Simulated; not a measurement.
# Ta3N: normal modes

Aim: for Ta3N, relax the cell and compute the harmonic modes.

Method: DFT PBE, scalar-relativistic, plane waves, PAW.

**1. Starting point**

The structure is trigonal, space group P-3m1 (No. 164). The conventional cell has a = 3.032 Å, b = 3.032 Å, c = 7.524 Å, α = 90.00°, β = 90.00°, γ = 120.00°. Ta (site symmetry -3m) is surrounded by 12 Ta at 3.01 to 3.03 Å. Ta (site symmetry 3m) has 3 N at 2.19 Å in its first shell of neighbours. N (site symmetry -3m) is surrounded by 6 Ta at 2.19 Å.

As a file:

```cif
data_structure
_symmetry_space_group_name_H-M 'P 1'
_symmetry_Int_Tables_number 1
_cell_length_a 3.0322
_cell_length_b 3.0322
_cell_length_c 7.5241
_cell_angle_alpha 90.000
_cell_angle_beta 90.000
_cell_angle_gamma 120.000
_cell_volume 59.91
loop_
_atom_site_label
_atom_site_type_symbol
_atom_site_fract_x
_atom_site_fract_y
_atom_site_fract_z
_atom_site_occupancy
Ta1 Ta 0.00000 0.00000 0.50000 1
Ta2 Ta 0.33333 0.66667 0.17393 1
Ta3 Ta 0.66667 0.33333 0.82607 1
N1 N 0.00000 0.00000 0.00000 1
```

Source of the structure: the Materials Project (structure only).

**2. Quick check of gap, pressure and forces**

input.yaml reads:

```yaml
crystal:
  lattice:
    - [3.0322239879, 0.0, 0.0]
    - [-1.516111994, 2.6259830035, 0.0]
    - [0.0, 0.0, 7.524137]
  atoms:
    - { symbol: Ta, position: [0.0, 0.0, 0.5] }
    - { symbol: Ta, position: [0.33333333, 0.66666667, 0.17393] }
    - { symbol: Ta, position: [0.66666667, 0.33333333, 0.82607] }
    - { symbol: "N", position: [0.0, 0.0, 0.0] }
basis:
  ecutwfc: 420
kpoints:
  mp_grid: { grid: [6, 6, 4] }
hamiltonian:
  xc: pbe
scf:
  occupations: { method: gaussian, width: 0.1 }
output:
  forces: true
  stress: true
  eigenvalues: true
```

Started as:

```
$ dft run input.yaml --threads 1 --pin off --max-ram 2560MiB --backend cpu --events-out ev --progress --plain --runs-dir out
```

The program printed:

```text
[... 31 lines left out ...]
SCF 1 converged in 6 iterations: F = -30182.571872 eV  dr2 = 2.22e-8
SCF converged after 6 iterations
Free energy (F): -30182.571872 eV
Harris-Foulkes:  -30182.571872 eV  (|F-HF|=1.03e-8)
Internal energy: -30182.556095 eV  (E = F + TS)
E sigma→0 (E₀):  -30182.563983 eV
Entropy (-TS):   -0.015778 eV (-3.944 meV/atom)
Fermi energy:    18.910911 eV
--- Per-component energies (eV) ---
  E_band       = -300.934173
  E_kinetic    = 1228.582886
  E_local      = -1893.054644  (includes V_loc(G=0)·N_el)
  E_nonlocal   = 87.232214
  E_hartree    = 661.497648
  E_xc         = -715.874061
  E_vxc        = -689.099166  (∫ρ·V_xc dr)
  E_paw        = -25316.708094  (= ΣΔE_a)
  E_vpaw       = -357.590838  (= ΣTr[D̂ρ^β])
  E_aug_tail   = 0.000542  (compensation charges beyond the density's cutoff)
  E_ewald      = -4234.232586
  E_smearing   = -0.015778  (= −TS)
  E_closure    = -0.000000  (closes the sum)
  Σ components = -30182.571872   (vs F -30182.571872, Δ=0.00e0)
--- Forces (eV/Å), atoms counted from 1 ---
  atom   1  Ta    -0.00000000    -0.00000000     0.00000000
  atom   2  Ta     0.00000000    -0.00000000    -0.05090972
  atom   3  Ta    -0.00000000    -0.00000000     0.05090972
  atom   4  N     -0.00000000     0.00000000     0.00000000
  max |Σ_I F_I| component: 1.85e-17 eV/Å
--- Stress (GPa, compression-positive) ---
       -1.167981       0.000000      -0.000000
        0.000000      -1.167981      -0.000000
       -0.000000      -0.000000       2.139421
  P = ⅓ Tr σ = -0.0655 GPa (-0.655 kbar)
--- Band table (eV; the first three rows and the last of 24) ---
  k-point 0: bands = ["-49.4593", "-49.4330", "-48.8069", "-16.2821", "-15.9809", "-15.6873", "-15.6873", "-15.6582", "-15.6582", "-15.1508", "-14.9678", "-14.9678", "1.7308", "10.3292", "12.1646", "13.4033", "13.4033", "15.3165", "17.4875", "18.3692", "18.3692", "18.5717", "19.1801", "19.1801", "19.7620", "20.6842", "20.6842"]
  k-point 1: bands = ["-49.4588", "-49.4335", "-48.8068", "-16.3291", "-15.9059", "-15.6885", "-15.6885", "-15.6569", "-15.6569", "-15.1793", "-14.9678", "-14.9678", "1.7396", "10.1718", "12.4414", "13.4007", "13.4007", "15.2275", "17.4545", "18.2290", "18.4625", "18.4625", "19.3026", "19.3026", "19.9282", "20.3866", "20.3866"]
  k-point 2: bands = ["-49.4583", "-49.4341", "-48.8068", "-16.3645", "-15.8391", "-15.6896", "-15.6896", "-15.6557", "-15.6557", "-15.2116", "-14.9679", "-14.9679", "1.7483", "10.0401", "12.7138", "13.3979", "13.3979", "15.1018", "17.6383", "17.7422", "18.5771", "18.5771", "19.4563", "19.4563", "20.0498", "20.1374", "20.1374"]
  k-point 23: bands = ["-49.3894", "-49.3894", "-48.7551", "-16.3138", "-16.2114", "-16.2114", "-16.1351", "-15.8819", "-15.8819", "-15.3967", "-15.3967", "-15.1619", "2.6614", "11.5710", "11.5710", "12.6623", "16.3700", "16.3700", "16.4688", "17.4400", "17.4721", "17.4721", "19.2736", "19.2736", "21.8823", "21.8823", "23.4661"]
```

It took 0.62 s on 1 thread of AMD EPYC 9R45 (Zen 5), shared host; peak memory 0.39 GiB.

The probe gives pressure -0.1 GPa, largest force 0.05 eV/Å, gap on this mesh none (metal). By this gap the next run takes a mesh of 18×18×6.

**3. Relaxing cell and atoms**

input.yaml, as its differences from that of step 2:

```diff
@@ -13,3 +13,3 @@
 kpoints:
-  mp_grid: { grid: [6, 6, 4] }
+  mp_grid: { grid: [18, 18, 6] }
 hamiltonian:
@@ -22 +22,6 @@
   eigenvalues: true
+relax:
+  adjacent_minimum: "off"
+  f_tol: 0.005
+  max_steps: 80
+  cell: { stress_tol: 0.05 }
```

Started as:

```
$ dft run input.yaml --threads 1 --pin off --max-ram 2560MiB --backend cpu --events-out ev --progress --plain --runs-dir out
```

The program printed:

```text
Warning: RAYON_NUM_THREADS=1 ignored (pool sized by the plan → 1); use --threads N
Engine: dft, x86_64-unknown-linux-gnu
Pseudopotentials: kind: paw
Pseudopotential: Ta, paw, valence charge 13, recommended cutoff 420 eV (normal), Ta.paw
Pseudopotential: N, paw, valence charge 5, recommended cutoff 420 eV (normal), N.paw
Functional definition: PBE
  parameter kappa = 0.804
  parameter beta = 0.06672455060314922
  exchange = pbe_x(kappa = kappa, mu = beta*pi^2/3)
  correlation = pbe_c(beta = beta)
Crystal: 4 atoms, lattice volume = 59.911 Å³
Basis set: ecut = 420 eV, 1189 PW (Γ), exchange–correlation on 48×48×108 points (8 copies of the dense FFT grid, shifted against one another)
Bands: 27, of which v1, the nominal top of the filled ones, is band 22 counted from 1 (21 counted from 0)
Symmetry: 12 space group operations
Space group: P-3m1 (ITA 164), of the structure as read, at distance tolerance 3.9e-5 Å
k-points: 202 of 1944
Non-local potential: Ta, projectors of the file, l = 0: 3, l = 1: 2, l = 2: 2, l = 3: 1
Non-local potential: N, projectors of the file, l = 0: 2, l = 1: 2, l = 2: 1
PAW form: soft (Blöchl's): semilocal exchange-correlation on the pseudo side does not see the compensation charge
PAW one-centre angular grid: Ta, 590 points (default); XC on 64 Gauss nodes
PAW one-centre angular grid: N, 110 points (default); XC on 64 Gauss nodes
Initial density: superposition of atomic densities (neutral atoms: chi_scale 0, normalization atom), corrected by the library's trained network
Initial wavefunctions: pseudopotential atomic-orbital guess
Functional: x = pbe(κ = 0.804, μ = 0.2195149727645171), c = pbe(β = 0.06672455060314922)
SCF iter   1: F=—  HF=-30182.598558 eV  |F-HF|=—  |Δ(HF+E_count)|=         —  Δρ=8.91e-3  dr2=1.24e-1  ethr=1.77e-3  ⟨swp⟩=4.9  Hψ=22627  notcnv=0
preconditioner: auto → Kerker (q_TF=auto, 2.591 Å⁻¹)  [metal: Δε(μ)=0.006 eV  Ē_g=6.878 eV  σ=0.100 eV  W_gap=0.03  n_scr=24 (ndim 8)  ℏωp=21.5 eV  f_vac=0.000  D(μ)=3.23/eV (n_scr^D=36)]
SCF iter   2: F=—  HF=-30182.588062 eV  |F-HF|=—  |Δ(HF+E_count)|=   1.05e-2  Δρ=4.42e-3  dr2=9.11e-3  ethr=2.81e-4  ⟨swp⟩=1.0  Hψ=7070  notcnv=0
SCF iter   3: F=—  HF=-30182.586789 eV  |F-HF|=—  |Δ(HF+E_count)|=   1.27e-3  Δρ=2.13e-3  dr2=2.43e-3  ethr=2.07e-5  ⟨swp⟩=1.0  Hψ=5418  notcnv=0
SCF iter   4: F=—  HF=-30182.586271 eV  |F-HF|=—  |Δ(HF+E_count)|=   5.18e-4  Δρ=2.98e-4  dr2=6.67e-5  ethr=5.53e-6  ⟨swp⟩=2.2  Hψ=6454  notcnv=0
SCF iter   5: F=—  HF=-30182.586264 eV  |F-HF|=—  |Δ(HF+E_count)|=   6.29e-6  Δρ=7.97e-5  dr2=3.67e-6  ethr=1.52e-7  ⟨swp⟩=2.0  Hψ=7130  notcnv=0
SCF iter   6: F=—  HF=-30182.586264 eV  |F-HF|=—  |Δ(HF+E_count)|=   6.57e-7  Δρ=1.35e-5  dr2=1.19e-7  ethr=8.34e-9  ⟨swp⟩=2.0  Hψ=7364  notcnv=0
SCF iter   7: F=-30182.586264 eV  HF=-30182.586264 eV  |F-HF|=1.68e-9  |Δ(HF+E_count)|=   4.49e-9  Δρ=2.63e-6  dr2=4.14e-9  ethr=2.27e-10  ⟨swp⟩=5.3  Hψ=19146  notcnv=0
SCF 1 converged in 7 iterations: F = -30182.586264 eV  dr2 = 4.14e-9
relax step   1: F+E_penalty+E_count = -30182.58626366 eV  Δ(F+E_penalty+E_count) = +0.000e0 eV  max|allowed force component| = 1.143e-1 eV/Å  Δτ_max = 0.0000 Å  P = -0.677 GPa  Ω = 59.911 Å³  (7 SCF iters, dr2 threshold 1.00e-7 eV, accepted)
Crystal: 4 atoms, lattice volume = 59.754 Å³
Basis set: ecut = 420 eV, 1165 PW (Γ), exchange–correlation on 48×48×108 points (8 copies of the dense FFT grid, shifted against one another)
Initial density: handed on by an earlier stage of this run
Initial wavefunctions: those handed on with the density
iter 1 solved again at ethr=1.31e-5 eV; its pass at ethr=3.10e-3 eV (dr2=5.75e-3 eV) is discarded
SCF iter   1: F=—  HF=-30182.587806 eV  |F-HF|=—  |Δ(HF+E_count)|=         —  Δρ=2.01e-3  dr2=5.86e-3  ethr=1.31e-5  ⟨swp⟩=1.8  Hψ=29826  notcnv=0
preconditioner: auto → Kerker (q_TF=auto, 2.593 Å⁻¹)  [metal: Δε(μ)=0.004 eV  Ē_g=6.889 eV  σ=0.100 eV  W_gap=0.02  n_scr=24 (ndim 8)  ℏωp=21.5 eV  f_vac=0.000  D(μ)=3.53/eV (n_scr^D=36)]
SCF iter   2: F=—  HF=-30182.587346 eV  |F-HF|=—  |Δ(HF+E_count)|=   4.60e-4  Δρ=1.12e-3  dr2=1.79e-3  ethr=1.31e-5  ⟨swp⟩=1.0  Hψ=5454  notcnv=0
SCF iter   3: F=—  HF=-30182.587124 eV  |F-HF|=—  |Δ(HF+E_count)|=   2.22e-4  Δρ=1.65e-4  dr2=1.79e-5  ethr=4.07e-6  ⟨swp⟩=1.5  Hψ=5597  notcnv=0
SCF iter   4: F=—  HF=-30182.587135 eV  |F-HF|=—  |Δ(HF+E_count)|=   1.13e-5  Δρ=5.06e-5  dr2=9.71e-7  ethr=4.06e-8  ⟨swp⟩=2.0  Hψ=7193  notcnv=0
iter 5 did not close the SCF: its close was put off for the readings that it lacked (scf_convergence_deferred on its scf_iter line)
SCF iter   5: F=-30182.587135 eV  HF=-30182.587135 eV  |F-HF|=1.88e-9  |Δ(HF+E_count)|=   1.47e-8  Δρ=6.57e-6  dr2=1.61e-8  ethr=2.21e-9  ⟨swp⟩=2.6  Hψ=8010  notcnv=0
SCF iter   6: F=-30182.587135 eV  HF=-30182.587135 eV  |F-HF|=7.57e-10  |Δ(HF+E_count)|=   2.55e-9  Δρ=9.80e-7  dr2=1.16e-9  ethr=3.65e-11  ⟨swp⟩=2.4  Hψ=17444  notcnv=0
SCF 2 converged in 6 iterations: F = -30182.587135 eV  dr2 = 1.16e-9
relax step   2: F+E_penalty+E_count = -30182.58713540 eV  Δ(F+E_penalty+E_count) = -8.717e-4 eV  max|allowed force component| = 1.152e-1 eV/Å  Δτ_max = 0.0078 Å  P = +0.229 GPa  Ω = 59.754 Å³  energy of the carried Pulay correction = +2.075e-4 eV  (6 SCF iters, dr2 threshold 4.00e-7 eV, accepted)
Crystal: 4 atoms, lattice volume = 59.722 Å³
iter 1 solved again at ethr=9.60e-6 eV; its pass at ethr=3.10e-3 eV (dr2=4.23e-3 eV) is discarded
SCF iter   1: F=—  HF=-30182.588377 eV  |F-HF|=—  |Δ(HF+E_count)|=         —  Δρ=1.16e-3  dr2=4.23e-3  ethr=9.60e-6  ⟨swp⟩=2.2  Hψ=29394  notcnv=0
preconditioner: auto → Kerker (q_TF=auto, 2.593 Å⁻¹)  [metal: Δε(μ)=0.006 eV  Ē_g=6.872 eV  σ=0.100 eV  W_gap=0.03  n_scr=24 (ndim 8)  ℏωp=21.5 eV  f_vac=0.000  D(μ)=3.49/eV (n_scr^D=36)]
SCF iter   2: F=—  HF=-30182.588158 eV  |F-HF|=—  |Δ(HF+E_count)|=   2.19e-4  Δρ=6.21e-4  dr2=1.28e-3  ethr=9.60e-6  ⟨swp⟩=1.0  Hψ=5454  notcnv=0
SCF iter   3: F=—  HF=-30182.588049 eV  |F-HF|=—  |Δ(HF+E_count)|=   1.09e-4  Δρ=1.08e-4  dr2=2.12e-5  ethr=2.91e-6  ⟨swp⟩=1.2  Hψ=5505  notcnv=0
SCF iter   4: F=—  HF=-30182.588056 eV  |F-HF|=—  |Δ(HF+E_count)|=   7.35e-6  Δρ=4.19e-5  dr2=2.21e-6  ethr=4.82e-8  ⟨swp⟩=2.0  Hψ=6891  notcnv=0
iter 5 did not close the SCF: its close was put off for the readings that it lacked (scf_convergence_deferred on its scf_iter line)
SCF iter   5: F=-30182.588056 eV  HF=-30182.588056 eV  |F-HF|=1.06e-7  |Δ(HF+E_count)|=   4.42e-7  Δρ=1.23e-5  dr2=1.50e-7  ethr=5.01e-9  ⟨swp⟩=2.0  Hψ=7414  notcnv=0
SCF iter   6: F=-30182.588056 eV  HF=-30182.588056 eV  |F-HF|=1.26e-8  |Δ(HF+E_count)|=   2.45e-8  Δρ=2.17e-6  dr2=1.41e-8  ethr=3.41e-10  ⟨swp⟩=3.0  Hψ=18223  notcnv=0
SCF 3 converged in 6 iterations: F = -30182.588056 eV  dr2 = 1.41e-8
relax step   3: F+E_penalty+E_count = -30182.58805589 eV  Δ(F+E_penalty+E_count) = -9.205e-4 eV  max|allowed force component| = 1.573e-4 eV/Å  Δτ_max = 0.0051 Å  P = +0.189 GPa  Ω = 59.722 Å³  energy of the carried Pulay correction = +2.500e-4 eV  (6 SCF iters, dr2 threshold 4.00e-7 eV, accepted)
[... 12 lines left out ...]
relax step   4: F+E_penalty+E_count = -30182.58805742 eV  Δ(F+E_penalty+E_count) = -1.532e-6 eV  max|allowed force component| = 9.219e-3 eV/Å  Δτ_max = 0.0008 Å  P = +0.089 GPa  Ω = 59.738 Å³  energy of the carried Pulay correction = +2.281e-4 eV  (6 SCF iters, dr2 threshold 1.66e-7 eV, accepted)
[... 11 lines left out ...]
relax step   5: F+E_penalty+E_count = -30182.58801832 eV  Δ(F+E_penalty+E_count) = +3.910e-5 eV  max|allowed force component| = 8.299e-4 eV/Å  Δτ_max = 0.0009 Å  P = -0.041 GPa  Ω = 59.777 Å³  energy of the carried Pulay correction = +1.770e-4 eV  (6 SCF iters, dr2 threshold 3.38e-8 eV, accepted)
[... 16 lines left out ...]
relax step   6: F+E_penalty+E_count = -30182.58785925 eV  Δ(F+E_penalty+E_count) = +1.591e-4 eV  max|allowed force component| = 8.285e-4 eV/Å  Δτ_max = 0.0000 Å  P = -0.045 GPa  Ω = 59.777 Å³  stress off target by 5.61e-2 GPa  SCF on the basis re-selected at this cell (its energy is not comparable with the rows above)  (8 SCF iters)
[... 12 lines left out ...]
relax step   7: F+E_penalty+E_count = -30182.58788092 eV  Δ(F+E_penalty+E_count) = -2.167e-5 eV  max|allowed force component| = 7.261e-5 eV/Å  Δτ_max = 0.0003 Å  P = -0.000 GPa  Ω = 59.764 Å³  energy of the carried Pulay correction = +1.771e-5 eV  (6 SCF iters, dr2 threshold 7.88e-9 eV, accepted)
iter 1 solved again at ethr=7.47e-8 eV; its pass at ethr=3.10e-3 eV (dr2=3.29e-5 eV) is discarded
SCF iter   1: F=—  HF=-30182.587859 eV  |F-HF|=—  |Δ(HF+E_count)|=         —  Δρ=1.48e-6  dr2=3.17e-10  ethr=7.47e-8  ⟨swp⟩=3.1  Hψ=36599  notcnv=0
eigensolver tolerance schedule: the retry pair's looser diagonalisation over-reported the residual by 103849.58 of it (diagonalisation noise at an unbounded share of the residual, at the tolerance the schedule requests for it); recorded, not acted on — ethr = c·dr2/N_el stays at c = 1.0e-1
SCF iter   2: F=—  HF=-30182.587871 eV  |F-HF|=—  |Δ(HF+E_count)|=   1.23e-5  Δρ=6.39e-7  dr2=4.21e-11  ethr=1.00e-12  ⟨swp⟩=3.7  Hψ=14972  notcnv=0
iter 3 did not close the SCF: its close was put off for the readings that it lacked (scf_convergence_deferred on its scf_iter line)
SCF iter   3: F=-30182.587871 eV  HF=-30182.587871 eV  |F-HF|=2.55e-11  |Δ(HF+E_count)|=  6.18e-11  Δρ=3.29e-7  dr2=1.34e-11  ethr=1.00e-12  ⟨swp⟩=1.0  Hψ=5454  notcnv=0
iter 4 did not close the SCF: its close was put off for the readings that it lacked (scf_convergence_deferred on its scf_iter line)
SCF iter   4: F=-30182.587871 eV  HF=-30182.587871 eV  |F-HF|=1.09e-11  |Δ(HF+E_count)|=  2.55e-11  Δρ=2.25e-8  dr2=3.88e-13  ethr=1.00e-12  ⟨swp⟩=1.0  Hψ=5454  notcnv=0
iter 5 did not close the SCF: its close was put off for the readings that it lacked (scf_convergence_deferred on its scf_iter line)
SCF iter   5: F=-30182.587871 eV  HF=-30182.587871 eV  |F-HF|=1.09e-11  |Δ(HF+E_count)|=  3.64e-12  Δρ=6.68e-9  dr2=3.73e-14  ethr=1.00e-12  ⟨swp⟩=1.0  Hψ=5454  notcnv=0
iter 6 did not close the SCF: its close was put off for the readings that it lacked (scf_convergence_deferred on its scf_iter line)
SCF iter   6: F=-30182.587871 eV  HF=-30182.587871 eV  |F-HF|=3.64e-12  |Δ(HF+E_count)|=  1.09e-11  Δρ=2.96e-9  dr2=2.23e-15  ethr=1.00e-12  ⟨swp⟩=1.0  Hψ=5454  notcnv=0
SCF iter   7: F=-30182.587871 eV  HF=-30182.587871 eV  |F-HF|=0.00e0  |Δ(HF+E_count)|=    0.00e0  Δρ=1.30e-9  dr2=7.45e-16  ethr=1.00e-12  ⟨swp⟩=1.0  Hψ=11723  notcnv=0
SCF 8 converged in 7 iterations: F = -30182.587871 eV  dr2 = 7.45e-16
relax step   8: F+E_penalty+E_count = -30182.58787141 eV  Δ(F+E_penalty+E_count) = +9.517e-6 eV  max|allowed force component| = 6.952e-5 eV/Å  Δτ_max = 0.0000 Å  P = -0.001 GPa  Ω = 59.764 Å³  stress off target by 1.58e-3 GPa  SCF on the basis re-selected at this cell (its energy is not comparable with the rows above)  (7 SCF iters)
basis re-selected at this cell: Δ(F+E_penalty+E_count) = +9.517e-6 eV, ΔP = -0.000 GPa vs the last step (what re-selecting the basis moved, of the pressure what is left beyond the Pulay correction that the steps carried, after the strain that the cell walked since its last selection, with what the two solves' SCF thresholds leave and, on support functions, any second-order correction that the steps lacked; it is no measure of the basis error at this ecutwfc). This SCF's stress stands 1.58e-3 GPa from its target on what of the cell is left free (relax.cell.stress_tol is 5.00e-2 GPa) and its largest allowed force component is 6.95e-5 eV/Å (relax.f_tol is 5.00e-3 eV/Å): within both
SCF converged after 7 iterations
Free energy (F): -30182.587871 eV
Harris-Foulkes:  -30182.587871 eV  (|F-HF|=0.00e0)
Internal energy: -30182.570408 eV  (E = F + TS)
E sigma→0 (E₀):  -30182.579140 eV
Entropy (-TS):   -0.017463 eV (-4.366 meV/atom)
Fermi energy:    18.909878 eV
--- Per-component energies (eV) ---
  E_band       = -298.355511
  E_kinetic    = 1228.966874
  E_local      = -1893.923758  (includes V_loc(G=0)·N_el)
  E_nonlocal   = 87.493453
  E_hartree    = 663.025423
  E_xc         = -715.959700
  E_vxc        = -689.224758  (∫ρ·V_xc dr)
  E_paw        = -25316.808304  (= ΣΔE_a)
  E_vpaw       = -357.718701  (= ΣTr[D̂ρ^β])
  E_aug_tail   = 0.000533  (compensation charges beyond the density's cutoff)
  E_ewald      = -4235.364929
  E_smearing   = -0.017463  (= −TS)
  E_closure    = 0.000000  (closes the sum)
  Σ components = -30182.587871   (vs F -30182.587871, Δ=0.00e0)
--- Forces (eV/Å), atoms counted from 1 ---
  atom   1  Ta     0.00000000     0.00000000     0.00000000
  atom   2  Ta     0.00000000     0.00000000     0.00006952
  atom   3  Ta    -0.00000000    -0.00000000    -0.00006952
  atom   4  N      0.00000000     0.00000000     0.00000000
  max |Σ_I F_I| component: 2.78e-17 eV/Å
--- Stress (GPa, compression-positive) ---
       -0.001584       0.000000      -0.000000
        0.000000      -0.001584      -0.000000
       -0.000000      -0.000000       0.001516
  P = ⅓ Tr σ = -0.0006 GPa (-0.006 kbar)
--- Band table (eV; the first three rows and the last of 202) ---
  k-point 0: bands = ["-49.3687", "-49.3425", "-48.7942", "-16.2158", "-15.9217", "-15.5788", "-15.5788", "-15.5508", "-15.5508", "-15.1348", "-14.9449", "-14.9449", "1.8050", "10.3868", "12.1575", "13.5159", "13.5159", "15.3309", "17.4701", "18.4762", "18.4762", "18.5355", "19.2323", "19.2323", "19.8148", "20.7700", "20.7700"]
  k-point 1: bands = ["-49.3685", "-49.3428", "-48.7942", "-16.2425", "-15.8805", "-15.5795", "-15.5795", "-15.5500", "-15.5500", "-15.1496", "-14.9449", "-14.9449", "1.8093", "10.3026", "12.2972", "13.5149", "13.5149", "15.2913", "17.4477", "18.3729", "18.5193", "18.5193", "19.2867", "19.2867", "19.8988", "20.6148", "20.6148"]
  k-point 2: bands = ["-49.3679", "-49.3434", "-48.7942", "-16.2836", "-15.8073", "-15.5807", "-15.5807", "-15.5487", "-15.5487", "-15.1823", "-14.9450", "-14.9450", "1.8179", "10.1582", "12.5656", "13.5121", "13.5121", "15.1888", "17.4772", "18.0282", "18.6179", "18.6179", "19.4131", "19.4131", "20.0317", "20.3454", "20.3454"]
  k-point 201: bands = ["-49.2963", "-49.2963", "-48.7400", "-16.2234", "-16.1232", "-16.1232", "-16.0448", "-15.8092", "-15.8092", "-15.3875", "-15.3875", "-15.1486", "2.7498", "11.6445", "11.6445", "12.7348", "16.4197", "16.4197", "16.5156", "17.4890", "17.4890", "17.5052", "19.3432", "19.3432", "21.9381", "21.9381", "23.5118"]
--- Relaxed structure (6 steps of the walk, 6 accepted, 2 SCFs on fresh bases) ---
  F+E_penalty+E_count = -30182.58787141 eV   max|allowed force component| = 6.952e-5 eV/Å   (the final SCF, on the basis selected at the relaxed cell)
  cell:  # Å, volume = 59.7638 Å³
    - [3.021774825477159, 2.8768028409246506e-11, 1.9432510521302205e-19]
    - [-1.5108874127634933, 2.616933763365124, -1.9432510521193573e-19]
    - [4.821968034026831e-19, -2.783964542376783e-19, 7.557588187322889]
  atoms:
    - { symbol: Ta, position: [-4.2731570641091795e-34, -1.8055593228630336e-35, 0.5] }
    - { symbol: Ta, position: [0.33333333333333337, 0.6666666666666667, 0.17359505471807302] }
    - { symbol: Ta, position: [0.6666666666666667, 0.3333333333333334, 0.8264049452819269] }
    - { symbol: N, position: [-1.652993031221275e-34, -1.4668259023856337e-34, 2.8819309709153505e-20] }
```

It took 35 s on 1 thread of AMD EPYC 9R45 (Zen 5), shared host; peak memory 0.57 GiB.

Step by step:

| step | energy from step 1 (eV/cell) | largest force component (eV/Å) | pressure (GPa) | volume (Å³) |
| --- | --- | --- | --- | --- |
| 1 | 0.0000 | 0.1143 | -0.68 | 59.91 |
| 2 | -0.0009 | 0.1152 | 0.23 | 59.75 |
| 3 | -0.0018 | 0.0002 | 0.19 | 59.72 |
| 4 | -0.0018 | 0.0092 | 0.09 | 59.74 |
| 5 | -0.0018 | 0.0008 | -0.04 | 59.78 |
| 6 | -0.0016 | 0.0008 | -0.05 | 59.78 |
| 7 | -0.0016 | 0.0001 | 0.00 | 59.76 |
| 8 | -0.0016 | 0.0001 | 0.00 | 59.76 |

Step 1 is the start. Steps 6, 8 each repeat the geometry before them on a plane-wave basis chosen anew, so the energy can jump there without any move.

|  | before | after | change |
| --- | --- | --- | --- |
| a (Å) | 3.032 | 3.022 | -0.3 % |
| b (Å) | 3.032 | 3.022 | -0.3 % |
| c (Å) | 7.524 | 7.558 | +0.4 % |
| volume (Å³/atom) | 14.98 | 14.94 | -0.2 % |
| shortest distance (Å) | 2.186 | 2.183 | -0.1 % |
| space group (0.01 Å) | P-3m1 | P-3m1 | same |

Forces and stress were held to the start's 12 operations: a distortion of lower symmetry was not tested.

[end of part 1 of 2]
